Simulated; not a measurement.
# SbPb4: densities and their differences, part 2 of 2

For SbPb4 at its listed geometry, this session asks how the density differs from that of free atoms, which states sit where, how the density follows a moved atom and how compression changes the bonding charge.

DFT r2SCAN, scalar-relativistic, plane waves, PAW.

## 6. The cell at 85 % of its volume

Fractional coordinates and the k mesh are kept.

File input.yaml:

```yaml
crystal:
  lattice:
    - [-1.6859858508, 2.9202131544, 0.0]
    - [-3.3719717015, 0.0, 0.0]
    - [-1.6859858508, 0.9734043848, 13.3847708175]
  atoms:
    - { symbol: Sb, position: [0.0, 0.0, 0.0] }
    - { symbol: Pb, position: [0.396327, 0.396327, 0.811019] }
    - { symbol: Pb, position: [0.799818, 0.799818, 0.600546] }
    - { symbol: Pb, position: [0.200182, 0.200182, 0.399454] }
    - { symbol: Pb, position: [0.603673, 0.603673, 0.188981] }
basis:
  ecutwfc: 500
  fft_grid_basis: typed
kpoints:
  mp_grid: { grid: [12, 12, 12] }
hamiltonian:
  xc: r2scan
  pseudopotentials: { kind: paw }
scf:
  occupations: { method: gaussian, width: 0.05 }
output:
  forces: true
  stress: true
  eigenvalues: true
  bader: true
  write_density: true
  volumetric_format: npy
  elf: true
```

The run is started by

```bash
$ dft run input.yaml --threads 2 --pin off --max-ram 4096MiB --backend cpu --events-out ev --progress --plain --runs-dir out
```

Output:

```text
Warning: RAYON_NUM_THREADS=2 ignored (pool sized by the plan → 2); use --threads N
Engine: dft, aarch64-unknown-linux-gnu
Pseudopotentials: kind: paw
Pseudopotential: Sb, paw, valence charge 15, recommended cutoff 500 eV (meta_gga), Sb.paw
Pseudopotential: Pb, paw, valence charge 14, recommended cutoff 500 eV (meta_gga), Pb.paw
Functional definition: r2SCAN
  parameter k0 = 0.174
  parameter k1 = 0.065
  parameter a1 = 4.9479
  exchange = r2scan_x(k0 = k0, k1 = k1, a1 = a1)
  correlation = r2scan_c
Crystal: 5 atoms, lattice volume = 131.798 Å³
Basis set: ecut = 500 eV, 3361 PW (Γ), exchange–correlation on 100×100×400 points (64 copies of the dense FFT grid, shifted against one another)
Bands: 43, of which v1, the nominal top of the filled ones, is band 36 counted from 1 (35 counted from 0)
Symmetry: 12 space group operations
Space group: R-3m (ITA 166), of the structure as read, at distance tolerance 5.1e-5 Å
k-points: 189 of 1728
Non-local potential: Sb, projectors of the file, l = 0: 2, l = 1: 2, l = 2: 2, l = 3: 2
Non-local potential: Pb, projectors of the file, l = 0: 2, l = 1: 2, l = 2: 2, l = 3: 2
PAW form: soft (Blöchl's): semilocal exchange-correlation on the pseudo side does not see the compensation charge
PAW frozen core: Sb, regenerated for the run's functional (the file was generated under x = pbe(κ = 0.804, μ = 0.2195149727645171), c = pbe(β = 0.06672455060314922))
PAW frozen core: Pb, regenerated for the run's functional (the file was generated under x = pbe(κ = 0.804, μ = 0.2195149727645171), c = pbe(β = 0.06672455060314922))
PAW one-centre angular grid: Sb, 590 points (default); XC on 160 Gauss nodes
PAW one-centre angular grid: Pb, 590 points (default); XC on 160 Gauss nodes
Initial density: superposition of atomic densities (neutral atoms: chi_scale 0, normalization atom), corrected by the library's trained network
Initial wavefunctions: pseudopotential atomic-orbital guess
Functional: x = r2scan, c = r2scan; τ floored in thin density (d = 2e-4 eV/Å³)
SCF iter   1: F=—  HF=-54181.503466 eV  |F-HF|=—  |Δ(HF+E_count)|=         —  Δρ=6.86e-3  dr2=7.13e-2  dr2_τ=6.29e-3  ethr=1.77e-3  ⟨swp⟩=10.5  Hψ=43548  notcnv=0  defer=19
preconditioner: auto → Kerker (q_TF=auto, 2.461 Å⁻¹)  [metal: Δε(μ)=0.007 eV  Ē_g=16.619 eV  σ=0.050 eV  W_gap=0.08  n_scr=40 (ndim 8)  ℏωp=25.3 eV  f_vac=0.000  D(μ)=2.33/eV (n_scr^D=6)]
SCF iter   2: F=—  HF=-54181.547306 eV  |F-HF|=—  |Δ(HF+E_count)|=   4.38e-2  Δρ=3.31e-3  dr2=3.40e-2  dr2_τ=2.28e-4  ethr=1.00e-4  ⟨swp⟩=3.1  Hψ=17183  notcnv=0  defer=447
SCF iter   3: F=—  HF=-54181.546434 eV  |F-HF|=—  |Δ(HF+E_count)|=   8.72e-4  Δρ=8.77e-4  dr2=4.84e-3  dr2_τ=3.70e-5  ethr=4.79e-5  ⟨swp⟩=3.0  Hψ=14325  notcnv=0  defer=447
SCF iter   4: F=—  HF=-54181.547379 eV  |F-HF|=—  |Δ(HF+E_count)|=   9.46e-4  Δρ=3.70e-4  dr2=3.53e-4  dr2_τ=4.32e-6  ethr=6.82e-6  ⟨swp⟩=2.0  Hψ=8636  notcnv=0  defer=447
SCF iter   5: F=—  HF=-54181.547516 eV  |F-HF|=—  |Δ(HF+E_count)|=   1.37e-4  Δρ=1.20e-4  dr2=3.94e-5  dr2_τ=2.46e-7  ethr=4.97e-7  ⟨swp⟩=2.0  Hψ=14325  notcnv=0  defer=447
SCF iter   6: F=—  HF=-54181.547546 eV  |F-HF|=—  |Δ(HF+E_count)|=   2.98e-5  Δρ=5.22e-5  dr2=1.02e-5  dr2_τ=5.92e-8  ethr=5.55e-8  ⟨swp⟩=2.8  Hψ=13134  notcnv=0  defer=447
SCF iter   7: F=—  HF=-54181.547547 eV  |F-HF|=—  |Δ(HF+E_count)|=   9.14e-7  Δρ=1.45e-5  dr2=6.14e-7  dr2_τ=5.41e-9  ethr=1.44e-8  ⟨swp⟩=1.8  Hψ=8215  notcnv=0  defer=447
SCF iter   8: F=-54181.547547 eV  HF=-54181.547547 eV  |F-HF|=1.13e-8  |Δ(HF+E_count)|=   2.32e-7  Δρ=4.59e-6  dr2=5.17e-8  dr2_τ=3.68e-10  ethr=1.41e-10  ⟨swp⟩=11.7  Hψ=40207  notcnv=0
SCF 1 converged in 8 iterations: F = -54181.547547 eV  dr2 = 5.17e-8
SCF converged after 8 iterations
Free energy (F): -54181.547547 eV
Harris-Foulkes:  -54181.547547 eV  (|F-HF|=1.13e-8)
Internal energy: -54181.544700 eV  (E = F + TS)
E sigma→0 (E₀):  -54181.546124 eV
Entropy (-TS):   -0.002847 eV (-0.569 meV/atom)
Fermi energy:    12.976162 eV
--- Per-component energies (eV) ---
  E_band       = -213.241446
  E_kinetic    = 1371.331230
  E_local      = -5231.415894  (includes V_loc(G=0)·N_el)
  E_nonlocal   = 1764.613005
  E_hartree    = 2201.736775
  E_xc         = -964.564197
  E_vxc        = -690.022030  (∫ρ·V_xc dr)
  E_paw        = -46337.323705  (= ΣΔE_a)
  E_vpaw       = -1881.270298  (= ΣTr[D̂ρ^β])
  E_aug_tail   = 0.000073  (compensation charges beyond the density's cutoff)
  E_vtau       = 50.040836  (kinetic-family band-sum trace: ∫τ·v_τ [+ j·A + Jᵃ·Aᵃ] dr)
  E_ewald      = -6990.290033
  E_core_change = 4.368047  (= ΣΔE_core)
  E_smearing   = -0.002847  (= −TS)
  E_closure    = 0.000000  (closes the sum)
  Σ components = -54181.547547   (vs F -54181.547547, Δ=0.00e0)
--- Forces (eV/Å), atoms counted from 1 ---
  atom   1  Sb    -0.00000000     0.00000000     0.00000000
  atom   2  Pb     0.00000000    -0.00000000    -0.35066166
  atom   3  Pb    -0.00000000     0.00000000     0.02764468
  atom   4  Pb     0.00000000    -0.00000000    -0.02764468
  atom   5  Pb    -0.00000000     0.00000000     0.35066166
  max |Σ_I F_I| component: 5.55e-17 eV/Å
--- Stress (GPa, compression-positive) ---
        9.742764       0.000000      -0.000000
        0.000000       9.742764       0.000000
       -0.000000       0.000000      10.513605
  P = ⅓ Tr σ = 9.9997 GPa (99.997 kbar)
--- Band table (eV; the first three rows and the last of 189) ---
  k-point 0: bands = ["-17.1634", "-17.1634", "-17.1625", "-17.1203", "-17.1203", "-5.1130", "-5.1021", "-5.0219", "-5.0219", "-5.0217", "-5.0217", "-4.9916", "-4.9401", "-4.9279", "-4.9279", "-4.9153", "-4.9153", "-4.8210", "-4.8210", "-4.8003", "-4.8003", "-4.7120", "-4.7120", "-4.5834", "-4.5834", "-0.7608", "0.3535", "0.6178", "3.1672", "3.3517", "8.9437", "9.5815", "15.8300", "15.9037", "16.9960", "16.9960", "19.4541", "19.4541", "20.2640", "20.2640", "20.3130", "20.3130", "21.4061"]
  k-point 1: bands = ["-17.1634", "-17.1634", "-17.1625", "-17.1203", "-17.1203", "-5.1130", "-5.1020", "-5.0221", "-5.0221", "-5.0215", "-5.0215", "-4.9916", "-4.9401", "-4.9279", "-4.9279", "-4.9153", "-4.9153", "-4.8209", "-4.8209", "-4.8004", "-4.8004", "-4.7120", "-4.7120", "-4.5834", "-4.5834", "-0.7580", "0.2965", "0.6913", "2.9676", "3.5493", "8.7355", "9.8179", "15.2608", "16.4792", "16.9959", "16.9959", "19.4608", "19.4608", "20.1741", "20.1741", "20.4048", "20.4048", "21.3965"]
  k-point 2: bands = ["-17.1634", "-17.1634", "-17.1625", "-17.1203", "-17.1203", "-5.1132", "-5.1018", "-5.0225", "-5.0225", "-5.0212", "-5.0212", "-4.9917", "-4.9401", "-4.9279", "-4.9279", "-4.9152", "-4.9152", "-4.8207", "-4.8207", "-4.8006", "-4.8006", "-4.7121", "-4.7121", "-4.5833", "-4.5833", "-0.7501", "0.1986", "0.8389", "2.7015", "3.8069", "8.3961", "10.2443", "14.6652", "16.9957", "16.9957", "17.0934", "19.4806", "19.4806", "20.0674", "20.0674", "20.5165", "20.5165", "21.2245"]
  k-point 188: bands = ["-17.1467", "-17.1467", "-17.1224", "-17.1224", "-17.1144", "-5.0556", "-5.0505", "-5.0239", "-5.0030", "-5.0005", "-4.9096", "-4.8852", "-4.8844", "-4.8748", "-4.8742", "-4.8358", "-4.8343", "-4.8331", "-4.7342", "-4.7338", "-4.7235", "-4.6951", "-4.6379", "-4.5773", "-4.5772", "4.4279", "5.2158", "5.2289", "5.5398", "5.5403", "8.9013", "8.9832", "9.3469", "10.2675", "10.3659", "10.8673", "11.3277", "12.0291", "12.2571", "12.8253", "14.7666", "15.5322", "15.7255"]
--- Bader charges: 5 sites ---
  site symbol  charge [e]  shift [e]
     0     Sb     -0.1953     0.0000
     1     Pb      0.1170     0.0000
     2     Pb     -0.0194     0.0000
     3     Pb     -0.0194     0.0000
     4     Pb      0.1170     0.0000
  estimated error of the sums over rays = 1.8e-4 e
```

It took 2.9 min on 2 threads of Arm Neoverse N1, shared host; peak memory 1.3 GiB.

Deformation density at this volume.

Deformation density in a lattice plane of the grid's cell (edges 3.37 and 13.53 Å, at 0.000 of the third edge), which holds Sb.

Values in 10⁻³ e/Å³, 12 rows by 6 columns:
```
 10.95  12.57   9.29   0.29   4.22  12.30
  4.76   4.77   4.53  -4.10  -3.99   4.57
 -3.91  -5.41  -0.99   4.70   5.98   2.18
 -2.81  -4.19  -2.77  -0.38   0.12  -0.53
 -2.36   8.73   5.81 -17.40 -13.25 -21.67
 13.18   8.48   8.48  13.18   8.48   8.48
 -2.36 -21.67 -13.25 -17.40   5.81   8.73
 -2.81  -0.53   0.12  -0.38  -2.77  -4.19
 -3.91   2.18   5.98   4.70  -0.99  -5.41
  4.76   4.57  -3.99  -4.10   4.53   4.77
 10.95  12.30   4.22   0.29   9.29  12.57
 69.03 -11.72  -5.06  12.57  -5.06 -11.72
```
Columns run along the first of these edges and rows up along the second, over one cell in 6 and 12 even steps from the bottom left corner. Atoms in the plane (fractional): Sb at (0.00, 0.00).

**Where does charge go when the atoms form this crystal?**

- Pb–Sb (3.19 Å): Δρ is +0.02 e/Å³ at the midpoint.
- Pb–Pb (3.32 Å): Δρ is +0.01 e/Å³ at the midpoint.
- Sb–Sb (3.37 Å): Δρ is +0.01 e/Å³ at the midpoint.
- Outside the cores the largest gain is 0.02 e/Å³, 1.4 Å from an Sb nucleus, and the largest loss 0.03 e/Å³, at the edge of the Pb core regions.
- The rearranged charge, half the integral of |Δρ|, is about 0.10 e an atom.
- Bader charges: Sb −0.19 and Pb −0.02 to +0.12 e.

## 7. Summary of results

What follows sums up all 2 parts.

```
                          quantity                                                            value
                   gap on the mesh                                                     none (metal)
                          pressure                                                         -0.5 GPa
                     Bader charges                                    Sb -0.22, Pb -0.02 to +0.13 e
     the states at the Fermi level                                    Pb 6p (70 %) and Sb 5p (25 %)
stiffness against the shift of Pb3                                                        0.3 eV/Å²
                    at 85 % volume  10.0 GPa, gap none (metal), Bader Sb -0.20, Pb -0.02 to +0.12 e
```

Pb–Sb (3.37 Å): Δρ is +0.01 e/Å³ at the midpoint. Pb–Pb (3.51 Å): Δρ is +0.01 e/Å³ at the midpoint. Pb–Sb goes from 3.37 to 3.19 Å with the volume, and the deformation density at its midpoint from +0.01 to +0.02 e/Å³. Spin-orbit coupling is left out for Pb, Sb.
